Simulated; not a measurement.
**Ta: vibrations against volume**

Aim: for Ta, follow the modes with volume.

Method: DFT LDA, scalar-relativistic, plane waves, PAW.

2 further runs of the same task are left out: 1 that didn't finish, 1 set aside as unsound or not needed.

**1. The structure to begin with**

The structure is cubic, space group Im-3m (No. 229). Conventional cell: a = 3.256 Å, b = 3.256 Å, c = 3.256 Å, α = 90.00°, β = 90.00°, γ = 90.00°. Ta (site symmetry m-3m) is surrounded by 8 Ta at 2.82 Å.

Coordinates:

```
Ta
1.0
    -1.62781    1.62781    1.62781
     1.62781   -1.62781    1.62781
     1.62781    1.62781   -1.62781
Ta
1
Direct
  0.00000 0.00000 0.00000
```

It is the result of an earlier relaxation at this level (volume 17.25 Å³/atom; gap on the mesh: none (metal)).

**2. Phonons at rest**

input.yaml reads:

```yaml
crystal:
  lattice:
    - [-1.6278072353, 1.6278072353, 1.6278072353]
    - [1.6278072353, -1.6278072353, 1.6278072353]
    - [1.6278072353, 1.6278072353, -1.6278072353]
  atoms:
    - { symbol: Ta, position: [0.0, 0.0, 0.0] }
basis:
  ecutwfc: 420
kpoints:
  mp_grid: { grid: [20, 20, 20] }
hamiltonian:
  xc: lda
scf:
  occupations: { method: fermi_dirac, width: 0.15 }
output:
  eigenvalues: true
phonons:
  method: dfpt
  eigenvectors: true
  qmesh: [2, 2, 2]
  temperatures: { t_max: 1000, t_step: 100 }
  qpath:
    path:
      - [[0.0, 0.0, 0.0], [0.5, -0.5, 0.5], [0.0, 0.0, 0.5], [0.0, 0.0, 0.0], [0.25, 0.25, 0.25], [0.5, -0.5, 0.5]]
      - [[0.25, 0.25, 0.25], [0.0, 0.0, 0.5]]
    npoints: 8
```

On the command line:

```console
dft run input.yaml --threads 1 --pin off --max-ram 3072MiB --backend cpu --events-out ev --progress --plain --runs-dir out
```

Standard output:

```text
Warning: RAYON_NUM_THREADS=1 ignored (pool sized by the plan → 1); use --threads N
Engine: dft, x86_64-unknown-linux-gnu
Pseudopotentials: kind: paw
Pseudopotential: Ta, paw, valence charge 13, recommended cutoff 420 eV (normal), Ta.paw
Functional definition: SPW92
  exchange = slater_x
  correlation = pw_c
Crystal: 1 atoms, lattice volume = 17.253 Å³
Basis set: ecut = 420 eV, 321 PW (Γ), exchange–correlation on 40×40×40 points (8 copies of the dense FFT grid, shifted against one another)
Bands: 11, of which v1, the nominal top of the filled ones, is band 7 counted from 1 (6 counted from 0)
Symmetry: 48 space group operations
k-points: 256 of 8000
Non-local potential: Ta, projectors of the file, l = 0: 3, l = 1: 2, l = 2: 2, l = 3: 1
PAW form: soft (Blöchl's): semilocal exchange-correlation on the pseudo side does not see the compensation charge
PAW frozen core: Ta, regenerated for the run's functional, and the local potential with it (the file was generated under x = pbe(κ = 0.804, μ = 0.2195149727645171), c = pbe(β = 0.06672455060314922))
PAW one-centre angular grid: Ta, 590 points (default); XC on 64 Gauss nodes
Initial density: superposition of atomic densities (neutral atoms: chi_scale 0, normalization atom), corrected by the library's trained network
Initial wavefunctions: pseudopotential atomic-orbital guess
Functional: x = slater, c = lda
SCF iter   1: F=—  HF=-9682.658485 eV  |F-HF|=—  |Δ(HF+E_count)|=         —  Δρ=5.17e-3  dr2=3.47e-3  ethr=1.77e-3  ⟨swp⟩=5.1  Hψ=15614  notcnv=0
preconditioner: auto → none  [metal: Δε(μ)=0.027 eV  Ē_g=8.641 eV  σ=0.150 eV  W_gap=0.04  n_scr=0 (ndim 8)  ℏωp=20.0 eV  f_vac=0.000  D(μ)=1.25/eV (n_scr^D=12)]
SCF iter   2: F=—  HF=-9682.657217 eV  |F-HF|=—  |Δ(HF+E_count)|=   1.27e-3  Δρ=2.10e-3  dr2=3.39e-4  ethr=2.67e-5  ⟨swp⟩=1.4  Hψ=5143  notcnv=0
SCF iter   3: F=—  HF=-9682.657192 eV  |F-HF|=—  |Δ(HF+E_count)|=   2.43e-5  Δρ=4.87e-4  dr2=1.28e-5  ethr=2.61e-6  ⟨swp⟩=1.2  Hψ=2901  notcnv=0
SCF iter   4: F=—  HF=-9682.657193 eV  |F-HF|=—  |Δ(HF+E_count)|=   5.00e-7  Δρ=2.37e-5  dr2=3.87e-8  ethr=9.86e-8  ⟨swp⟩=1.3  Hψ=2931  notcnv=0
SCF iter   5: F=—  HF=-9682.657193 eV  |F-HF|=—  |Δ(HF+E_count)|=   2.65e-7  Δρ=5.19e-6  dr2=5.44e-9  ethr=2.98e-10  ⟨swp⟩=2.3  Hψ=4676  notcnv=0
SCF iter   6: F=—  HF=-9682.657193 eV  |F-HF|=—  |Δ(HF+E_count)|=   2.68e-9  Δρ=9.08e-7  dr2=1.54e-10  ethr=4.18e-11  ⟨swp⟩=2.1  Hψ=4092  notcnv=0
SCF iter   7: F=-9682.657193 eV  HF=-9682.657193 eV  |F-HF|=0.00e0  |Δ(HF+E_count)|=  6.91e-11  Δρ=1.41e-7  dr2=1.18e-12  ethr=1.00e-12  ⟨swp⟩=6.0  Hψ=11292  notcnv=0
SCF 1 converged in 7 iterations: F = -9682.657193 eV  dr2 = 1.18e-12
NSCF: frozen V_eff on 256 k-points
NSCF: frozen V_eff on 641 k-points
DFPT response loops at q = (0, 0, 0) (fractional): preconditioner auto → Kerker (q_TF=auto, 2.603 Å⁻¹) (partly filled bands, converged f_vac=0.000); β = 1.00, the filter's whole step (`scf.mixing.beta` (0.50) is not read by the response loops under this deck's `scf.mixing.preconditioner`; to damp them name `kerker` or `kerker_dos`, under which they read `scf.mixing.beta`, and type it under 1.00, their step now; both keys bind the ground state too); Broyden in place of MSR1
NSCF: frozen V_eff on 4224 k-points
DFPT response loops at q = (0, 0, -0.5) (fractional): mixed as the last ones told, above
NSCF: frozen V_eff on 1282 k-points
DFPT response loops at q = (-0.5, -0.5, -0.5) (fractional): mixed as the last ones told, above
SCF converged after 7 iterations
Free energy (F): -9682.657193 eV
Harris-Foulkes:  -9682.657193 eV  (|F-HF|=0.00e0)
Internal energy: -9682.565605 eV  (E = F + TS)
E sigma→0 (E₀):  -9682.611399 eV
Entropy (-TS):   -0.091587 eV (-91.587 meV/atom)
Fermi energy:    19.245782 eV
--- Per-component energies (eV) ---
  E_band       = -95.204206
  E_kinetic    = 367.985216
  E_local      = -529.299290  (includes V_loc(G=0)·N_el)
  E_nonlocal   = 21.154170
  E_hartree    = 184.085984
  E_xc         = -217.393113
  E_vxc        = -204.785264  (∫ρ·V_xc dr)
  E_paw        = -8149.211843  (= ΣΔE_a)
  E_vpaw       = -118.431151  (= ΣTr[D̂ρ^β])
  E_aug_tail   = 0.000135  (compensation charges beyond the density's cutoff)
  E_ewald      = -1360.145767
  E_core_change = 0.258903  (= ΣΔE_core)
  E_smearing   = -0.091587  (= −TS)
  E_closure    = 0.000000  (closes the sum)
  Σ components = -9682.657193   (vs F -9682.657193, Δ=0.00e0)
--- Band table (eV; the first three rows and the last of 256) ---
  k-point 0: bands = ["-47.7394", "-13.6146", "-13.6146", "-13.6146", "11.1919", "19.8961", "19.8961", "19.8961", "23.3059", "23.3059", "34.1032"]
  k-point 1: bands = ["-47.7360", "-13.6512", "-13.6258", "-13.6148", "11.3103", "19.8187", "19.8762", "20.0125", "23.1743", "23.3056", "34.2118"]
  k-point 2: bands = ["-47.7261", "-13.7562", "-13.6580", "-13.6155", "11.6547", "19.6024", "19.7944", "20.3587", "22.8808", "23.3104", "34.5007"]
  k-point 255: bands = ["-47.4946", "-14.5574", "-14.5574", "-14.5574", "15.1481", "15.1481", "26.3663", "26.3663", "26.3663", "28.2900", "28.2900"]
--- Phonons (Γ-DFPT): 1 representative perturbation + reference (Σ response iterations 2) ---
  ASR residual: 2.822e-4 → 0.000e0 eV/Å²; symmetrization residual: 4.169e-13 eV/Å²
  ASR residual per site (eV/Å²): 2.82e-4
  Γ frequencies (cm⁻¹): 0.00 0.00 0.00
--- Phonons (arbitrary-q DFPT): 3 irreducible q on the 2×2×2 mesh ---
  q = [0.0000, 0.0000, 0.0000] (star 1, of the zone-centre solve; hermiticity 3.80e-10, symmetrization 1.48e-9): -0.00 -0.00 -0.00
  q = [0.0000, 0.0000, -0.5000] (star 6, 2 solved perturbations in 3278 linear systems a pass and spin channel, the states on 2112 of 8000 k-point pairs; hermiticity 1.60e-6, symmetrization 7.98e-7): 95.86 144.30 152.13
  q = [-0.5000, -0.5000, -0.5000] (star 1, 1 solved perturbation on 641 of 8000 k-point pairs; hermiticity 5.92e-7, symmetrization 2.96e-7): 172.20 172.20 172.20
  sum rule: each row above includes the acoustic sum rule's correction from the zone centre's row sums; it moved no ω² by more than (0.65 cm⁻¹)²
  mesh force constants: q→R imaginary residual 0.00e0; ASR residual 2.822e-4 → 0.000e0 eV/Å²; symmetrization residual 1.066e-14 eV/Å²
  interpolated dispersion: 50 rows × 3 modes
  density of states and harmonic sums: on the 28×28×28 q-mesh, interpolated from the force constants of a 2×2×2 supercell (no non-analytic term)
  largest difference from the sums on the solved wave vectors: F 7.40e-2 eV, S 1.06e-4 and C_V 3.23e-5 eV/K
  zero-point energy: 0.023677 eV/cell   skipped modes (ω ≤ 0): 3   left out of the sums: 4.56e-5 of the cell's modes: C_V's classical limit lies that fraction below 3 k_B per atom; for a crystal, a wire or a layer, F and S can be off by more, and a phonons.interpolated_qmesh denser along its periods is the remedy for the sampling
```

Run time: 59 s. Hardware: 1 thread of Intel Xeon Platinum 8488C (Sapphire Rapids), shared host; peak memory 1.2 GiB.

From phbands.tsv, interpolated from the 2×2×2 mesh, the frequencies at the labelled points (cm⁻¹; i: imaginary):

```
point  frequencies
    H  172 172 172
    N   96 144 152
    P  138 138 138
```

Phonon density of states in bins of 5 cm⁻¹:

(bin centre (cm⁻¹), share of modes (%)): (2.5, 0.0), (7.5, 0.0), (12.5, 0.0), (17.5, 0.0), (22.5, 0.1), (27.5, 0.1), (32.5, 0.2), (37.5, 0.2), (42.5, 0.3), (47.5, 0.4), (52.5, 0.5), (57.5, 0.6), (62.5, 0.8), (67.5, 0.9), (72.5, 1.1), (77.5, 1.4), (82.5, 1.7), (87.5, 2.1), (92.5, 2.7), (97.5, 3.8), (102.5, 4.1), (107.5, 4.5), (112.5, 4.8), (117.5, 5.3), (122.5, 5.0), (127.5, 4.7), (132.5, 5.2), (137.5, 6.7), (142.5, 8.9), (147.5, 10.6), (152.5, 10.9), (157.5, 5.8), (162.5, 3.8), (167.5, 2.3), (172.5, 0.4)

Harmonic thermodynamics from phthermo.tsv, per atom:

```csv
T (K),F_vib (meV),S (k_B),C_V (k_B)
0,23.7,0.00,0.00
100,18.5,1.68,2.27
200,-4.3,3.47,2.79
300,-39.5,4.62,2.90
400,-83.1,5.47,2.95
500,-133.1,6.12,2.96
600,-188.3,6.67,2.98
700,-247.8,7.13,2.98
800,-310.9,7.52,2.99
900,-377.3,7.88,2.99
1000,-446.6,8.19,2.99
```

**3. The cell at 0.98 of its volume**

input.yaml reads:

```yaml
crystal:
  lattice:
    - [-1.6168820253, 1.6168820253, 1.6168820253]
    - [1.6168820253, -1.6168820253, 1.6168820253]
    - [1.6168820253, 1.6168820253, -1.6168820253]
  atoms:
    - { symbol: Ta, position: [0.0, 0.0, 0.0] }
basis:
  ecutwfc: 420
kpoints:
  mp_grid: { grid: [20, 20, 20] }
hamiltonian:
  xc: lda
scf:
  occupations: { method: fermi_dirac, width: 0.15 }
output:
  forces: true
  stress: true
  eigenvalues: true
```

On the command line:

```console
dft run input.yaml --threads 1 --pin off --max-ram 3072MiB --backend cpu --events-out ev --progress --plain --runs-dir out
```

Standard output, shortened:

```text
Warning: RAYON_NUM_THREADS=1 ignored (pool sized by the plan → 1); use --threads N
[...]
[... 3 set-up lines as earlier in the session ...]
[...]
Crystal: 1 atoms, lattice volume = 16.908 Å³
Basis set: ecut = 420 eV, 321 PW (Γ)
Bands: 11, of which v1, the nominal top of the filled ones, is band 7 counted from 1 (6 counted from 0)
[... 1 set-up line as earlier in the session ...]
Space group: Im-3m (ITA 229), of the structure as read, at distance tolerance 2.6e-5 Å
k-points: 256 of 8000
[...]
SCF iter   1: F=—  HF=-9682.653794 eV  |F-HF|=—  |Δ(HF+E_count)|=         —  Δρ=5.39e-3  dr2=3.76e-3  ethr=1.77e-3  ⟨swp⟩=5.1  Hψ=15566  notcnv=0
[...]
SCF iter   6: F=-9682.652383 eV  HF=-9682.652383 eV  |F-HF|=1.64e-11  |Δ(HF+E_count)|=   1.23e-9  Δρ=3.99e-7  dr2=2.59e-11  ethr=1.87e-11  ⟨swp⟩=2.0  Hψ=9265  notcnv=0
[...]
SCF converged after 6 iterations
Free energy (F): -9682.652383 eV
[...]
E sigma→0 (E₀):  -9682.607406 eV
Entropy (-TS):   -0.089954 eV (-89.954 meV/atom)
Fermi energy:    19.692133 eV
[...]
--- Forces (eV/Å), atoms counted from 1 ---
  atom   1  Ta     0.00000000     0.00000000     0.00000000
[...]
--- Stress (GPa, compression-positive) ---
        4.540599       0.000000       0.000000
       -0.000000       4.540599      -0.000000
       -0.000000       0.000000       4.540599
  P = ⅓ Tr σ = 4.5406 GPa (45.406 kbar)
--- Band table (eV; the first three rows and the last of 256) ---
  k-point 0: bands = ["-47.2470", "-13.0894", "-13.0894", "-13.0894", "11.5656", "20.3394", "20.3394", "20.3394", "23.8239", "23.8239", "34.6298"]
[...]
```

It took 1.8 s on 1 thread of Intel Xeon Platinum 8488C (Sapphire Rapids), shared host; peak memory 0.38 GiB.

**4. Changed: ecutwfc 700 eV, mixing.algorithm anderson, mixing.beta 0.3, mixing.ndim 16**

input.yaml, as its differences from that of step 3:

```diff
@@ -8,3 +8,3 @@
 basis:
-  ecutwfc: 420
+  ecutwfc: "700 eV"
 kpoints:
@@ -15,5 +15,6 @@
   occupations: { method: fermi_dirac, width: 0.15 }
+  mixing: { algorithm: anderson, beta: 0.3, ndim: 16 }
 output:
   forces: true
+  eigenvalues: true
   stress: true
-  eigenvalues: true
```

On the command line:

```console
dft run input.yaml --threads 1 --pin off --max-ram 3072MiB --backend cpu --events-out ev --progress --plain --runs-dir out
```

Standard output, shortened:

```text
Warning: RAYON_NUM_THREADS=1 ignored (pool sized by the plan → 1); use --threads N
[...]
[... 3 set-up lines as earlier in the session ...]
[...]
Crystal: 1 atoms, lattice volume = 16.908 Å³
Basis set: ecut = 700 eV, 683 PW (Γ)
Bands: 11, of which v1, the nominal top of the filled ones, is band 7 counted from 1 (6 counted from 0)
[... 2 set-up lines as earlier in the session ...]
k-points: 256 of 8000
[...]
SCF iter   1: F=—  HF=-9682.654596 eV  |F-HF|=—  |Δ(HF+E_count)|=         —  Δρ=5.41e-3  dr2=3.72e-3  ethr=1.77e-3  ⟨swp⟩=5.1  Hψ=16023  notcnv=0
[...]
SCF iter   6: F=-9682.653203 eV  HF=-9682.653203 eV  |F-HF|=1.00e-10  |Δ(HF+E_count)|=   6.28e-8  Δρ=1.81e-6  dr2=1.93e-10  ethr=7.69e-10  ⟨swp⟩=4.0  Hψ=8741  notcnv=0
[...]
SCF converged after 6 iterations
Stability not checked: this state was not tested for a lower state beside it, because the mixer in use, unlike msr1, does not test its closes by its own steps (another_mixer; see scf.mixing.algorithm and scf.lower_state_search)
Free energy (F): -9682.653203 eV
[...]
E sigma→0 (E₀):  -9682.608225 eV
Entropy (-TS):   -0.089955 eV (-89.955 meV/atom)
Fermi energy:    19.691991 eV
[...]
--- Forces (eV/Å), atoms counted from 1 ---
  atom   1  Ta     0.00000000    -0.00000000     0.00000000
[...]
--- Stress (GPa, compression-positive) ---
        4.535249       0.000000      -0.000000
        0.000000       4.535249      -0.000000
       -0.000000      -0.000000       4.535249
  P = ⅓ Tr σ = 4.5352 GPa (45.352 kbar)
--- Band table (eV; the first three rows and the last of 256) ---
  k-point 0: bands = ["-47.2471", "-13.0894", "-13.0894", "-13.0894", "11.5656", "20.3393", "20.3393", "20.3393", "23.8238", "23.8238", "34.6293"]
[...]
```

Wall time 4 s (1 thread of Intel Xeon Platinum 8488C (Sapphire Rapids), shared host); peak memory 0.43 GiB.

```csv
run,ending,energy change,pressure (GPa),gap (eV),force (eV/Å),cycles,time
step 3,converged,0,4.5,0.00,0.00,6,1.8 s
variant,converged,-0.8 meV/atom,4.5,0.00,0.00,6,4 s
```

Changing the cutoff and mixing moves the energy by -0.8 meV/atom. More plane waves (700 against 420 eV) lower the energy, so the reference carries about that much basis error. Cost: 4 s against 1.8 s.

**5. Phonons at 0.98 V**

input.yaml, as its differences from that of step 3:

```diff
@@ -16,4 +16,12 @@
 output:
-  forces: true
-  stress: true
   eigenvalues: true
+phonons:
+  method: dfpt
+  eigenvectors: true
+  qmesh: [2, 2, 2]
+  temperatures: { t_max: 1000, t_step: 100 }
+  qpath:
+    path:
+      - [[0.0, 0.0, 0.0], [0.5, -0.5, 0.5], [0.0, 0.0, 0.5], [0.0, 0.0, 0.0], [0.25, 0.25, 0.25], [0.5, -0.5, 0.5]]
+      - [[0.25, 0.25, 0.25], [0.0, 0.0, 0.5]]
+    npoints: 8
```

On the command line:

```console
dft run input.yaml --threads 1 --pin off --max-ram 3072MiB --backend cpu --events-out ev --progress --plain --runs-dir out
```

Standard output:

```text
Warning: RAYON_NUM_THREADS=1 ignored (pool sized by the plan → 1); use --threads N
[... 6 set-up lines as earlier in the session ...]
Crystal: 1 atoms, lattice volume = 16.908 Å³
Basis set: ecut = 420 eV, 321 PW (Γ), exchange–correlation on 40×40×40 points (8 copies of the dense FFT grid, shifted against one another)
Bands: 11, of which v1, the nominal top of the filled ones, is band 7 counted from 1 (6 counted from 0)
[... 1 set-up line as earlier in the session ...]
k-points: 256 of 8000
[... 7 set-up lines as earlier in the session ...]
SCF iter   1: F=—  HF=-9682.653795 eV  |F-HF|=—  |Δ(HF+E_count)|=         —  Δρ=5.39e-3  dr2=3.76e-3  ethr=1.77e-3  ⟨swp⟩=5.1  Hψ=15566  notcnv=0
preconditioner: auto → none  [metal: Δε(μ)=0.007 eV  Ē_g=8.811 eV  σ=0.150 eV  W_gap=0.01  n_scr=0 (ndim 8)  ℏωp=20.2 eV  f_vac=0.000  D(μ)=1.23/eV (n_scr^D=12)]
SCF iter   2: F=—  HF=-9682.652418 eV  |F-HF|=—  |Δ(HF+E_count)|=   1.38e-3  Δρ=2.17e-3  dr2=3.61e-4  ethr=2.89e-5  ⟨swp⟩=1.4  Hψ=5148  notcnv=0
SCF iter   3: F=—  HF=-9682.652383 eV  |F-HF|=—  |Δ(HF+E_count)|=   3.53e-5  Δρ=5.02e-4  dr2=1.32e-5  ethr=2.78e-6  ⟨swp⟩=1.4  Hψ=3023  notcnv=0
SCF iter   4: F=—  HF=-9682.652383 eV  |F-HF|=—  |Δ(HF+E_count)|=   1.40e-7  Δρ=2.54e-5  dr2=3.65e-8  ethr=1.02e-7  ⟨swp⟩=1.3  Hψ=2954  notcnv=0
SCF iter   5: F=—  HF=-9682.652383 eV  |F-HF|=—  |Δ(HF+E_count)|=   4.14e-7  Δρ=3.62e-6  dr2=2.42e-9  ethr=2.81e-10  ⟨swp⟩=2.3  Hψ=4719  notcnv=0
SCF iter   6: F=—  HF=-9682.652383 eV  |F-HF|=—  |Δ(HF+E_count)|=   1.24e-9  Δρ=3.90e-7  dr2=2.56e-11  ethr=1.86e-11  ⟨swp⟩=2.1  Hψ=4115  notcnv=0
SCF iter   7: F=-9682.652383 eV  HF=-9682.652383 eV  |F-HF|=5.46e-12  |Δ(HF+E_count)|=  1.82e-12  Δρ=5.58e-8  dr2=1.71e-13  ethr=1.00e-12  ⟨swp⟩=5.8  Hψ=10646  notcnv=0
SCF 1 converged in 7 iterations: F = -9682.652383 eV  dr2 = 1.71e-13
NSCF: frozen V_eff on 256 k-points
NSCF: frozen V_eff on 641 k-points
DFPT response loops at q = (0, 0, 0) (fractional): preconditioner auto → Kerker (q_TF=auto, 2.611 Å⁻¹) (partly filled bands, converged f_vac=0.000); β = 1.00, the filter's whole step (`scf.mixing.beta` (0.50) is not read by the response loops under this deck's `scf.mixing.preconditioner`; to damp them name `kerker` or `kerker_dos`, under which they read `scf.mixing.beta`, and type it under 1.00, their step now; both keys bind the ground state too); Broyden in place of MSR1
NSCF: frozen V_eff on 4224 k-points
DFPT response loops at q = (0, 0, -0.5) (fractional): mixed as the last ones told, above
NSCF: frozen V_eff on 1282 k-points
DFPT response loops at q = (-0.5, -0.5, -0.5) (fractional): mixed as the last ones told, above
SCF converged after 7 iterations
Free energy (F): -9682.652383 eV
Harris-Foulkes:  -9682.652383 eV  (|F-HF|=5.46e-12)
Internal energy: -9682.562429 eV  (E = F + TS)
E sigma→0 (E₀):  -9682.607406 eV
Entropy (-TS):   -0.089954 eV (-89.954 meV/atom)
Fermi energy:    19.692131 eV
--- Per-component energies (eV) ---
  E_band       = -89.244942
  E_kinetic    = 368.810406
  E_local      = -517.619663  (includes V_loc(G=0)·N_el)
  E_nonlocal   = 21.416352
  E_hartree    = 180.968032
  E_xc         = -217.694785
  E_vxc        = -205.169297  (∫ρ·V_xc dr)
  E_paw        = -8149.365598  (= ΣΔE_a)
  E_vpaw       = -118.618941  (= ΣTr[D̂ρ^β])
  E_aug_tail   = 0.000144  (compensation charges beyond the density's cutoff)
  E_ewald      = -1369.336220
  E_core_change = 0.258903  (= ΣΔE_core)
  E_smearing   = -0.089954  (= −TS)
  E_closure    = 0.000000  (closes the sum)
  Σ components = -9682.652383   (vs F -9682.652383, Δ=0.00e0)
--- Band table (eV; the first three rows and the last of 256) ---
  k-point 0: bands = ["-47.2470", "-13.0894", "-13.0894", "-13.0894", "11.5656", "20.3394", "20.3394", "20.3394", "23.8239", "23.8239", "34.6298"]
  k-point 1: bands = ["-47.2433", "-13.1285", "-13.1012", "-13.0896", "11.6870", "20.2596", "20.3189", "20.4589", "23.6873", "23.8234", "34.7420"]
  k-point 2: bands = ["-47.2324", "-13.2410", "-13.1355", "-13.0904", "12.0401", "20.0369", "20.2348", "20.8145", "23.3839", "23.8277", "35.0415"]
  k-point 255: bands = ["-46.9800", "-14.0918", "-14.0918", "-14.0918", "15.4654", "15.4654", "26.9848", "26.9848", "26.9848", "28.9309", "28.9309"]
--- Phonons (Γ-DFPT): 1 representative perturbation + reference (Σ response iterations 2) ---
  ASR residual: 2.967e-4 → 0.000e0 eV/Å²; symmetrization residual: 2.274e-13 eV/Å²
  ASR residual per site (eV/Å²): 2.97e-4
  Γ frequencies (cm⁻¹): 0.00 0.00 0.00
--- Phonons (arbitrary-q DFPT): 3 irreducible q on the 2×2×2 mesh ---
  q = [0.0000, 0.0000, 0.0000] (star 1, of the zone-centre solve; hermiticity 4.05e-10, symmetrization 7.66e-10): -0.00 -0.00 -0.00
  q = [0.0000, 0.0000, -0.5000] (star 6, 2 solved perturbations in 3278 linear systems a pass and spin channel, the states on 2112 of 8000 k-point pairs; hermiticity 1.59e-6, symmetrization 7.97e-7): 98.56 146.89 160.93
  q = [-0.5000, -0.5000, -0.5000] (star 1, 1 solved perturbation on 641 of 8000 k-point pairs; hermiticity 5.62e-7, symmetrization 2.81e-7): 178.55 178.55 178.55
  sum rule: each row above includes the acoustic sum rule's correction from the zone centre's row sums; it moved no ω² by more than (0.67 cm⁻¹)²
  mesh force constants: q→R imaginary residual 0.00e0; ASR residual 2.967e-4 → 0.000e0 eV/Å²; symmetrization residual 1.243e-14 eV/Å²
  interpolated dispersion: 50 rows × 3 modes
  density of states and harmonic sums: on the 28×28×28 q-mesh, interpolated from the force constants of a 2×2×2 supercell (no non-analytic term)
  largest difference from the sums on the solved wave vectors: F 7.26e-2 eV, S 1.05e-4 and C_V 3.23e-5 eV/K
  zero-point energy: 0.024546 eV/cell   skipped modes (ω ≤ 0): 3   left out of the sums: 4.56e-5 of the cell's modes: C_V's classical limit lies that fraction below 3 k_B per atom; for a crystal, a wire or a layer, F and S can be off by more, and a phonons.interpolated_qmesh denser along its periods is the remedy for the sampling
```

Run time: 54 s. Hardware: 1 thread of Intel Xeon Platinum 8488C (Sapphire Rapids), shared host; peak memory 1.2 GiB.

Frequencies at the path's corners, from the force constants of the 2×2×2 mesh (cm⁻¹):

```
point  frequencies
    H  179 179 179
    N   99 147 161
    P  144 144 144
```

Phonon density of states in bins of 5 cm⁻¹:

(bin centre (cm⁻¹), share of modes (%)): (2.5, 0.0), (7.5, 0.0), (12.5, 0.0), (17.5, 0.0), (22.5, 0.1), (27.5, 0.1), (32.5, 0.2), (37.5, 0.2), (42.5, 0.3), (47.5, 0.3), (52.5, 0.4), (57.5, 0.5), (62.5, 0.7), (67.5, 0.8), (72.5, 1.0), (77.5, 1.2), (82.5, 1.5), (87.5, 1.8), (92.5, 2.3), (97.5, 3.1), (102.5, 3.8), (107.5, 4.1), (112.5, 4.4), (117.5, 4.8), (122.5, 5.1), (127.5, 4.5), (132.5, 4.5), (137.5, 5.1), (142.5, 6.7), (147.5, 8.0), (152.5, 7.6), (157.5, 10.9), (162.5, 7.7), (167.5, 4.4), (172.5, 2.7), (177.5, 0.9)

phthermo.tsv, divided by the number of atoms:

```csv
T (K),F_vib (meV),S (k_B),C_V (k_B)
0,24.5,0.00,0.00
100,19.7,1.60,2.23
200,-2.3,3.37,2.78
300,-36.6,4.52,2.90
400,-79.3,5.36,2.94
500,-128.5,6.02,2.96
600,-182.7,6.56,2.97
700,-241.3,7.02,2.98
800,-303.6,7.42,2.99
900,-369.0,7.77,2.99
1000,-437.4,8.08,2.99
```

(Part 1 of 2 ends here.)
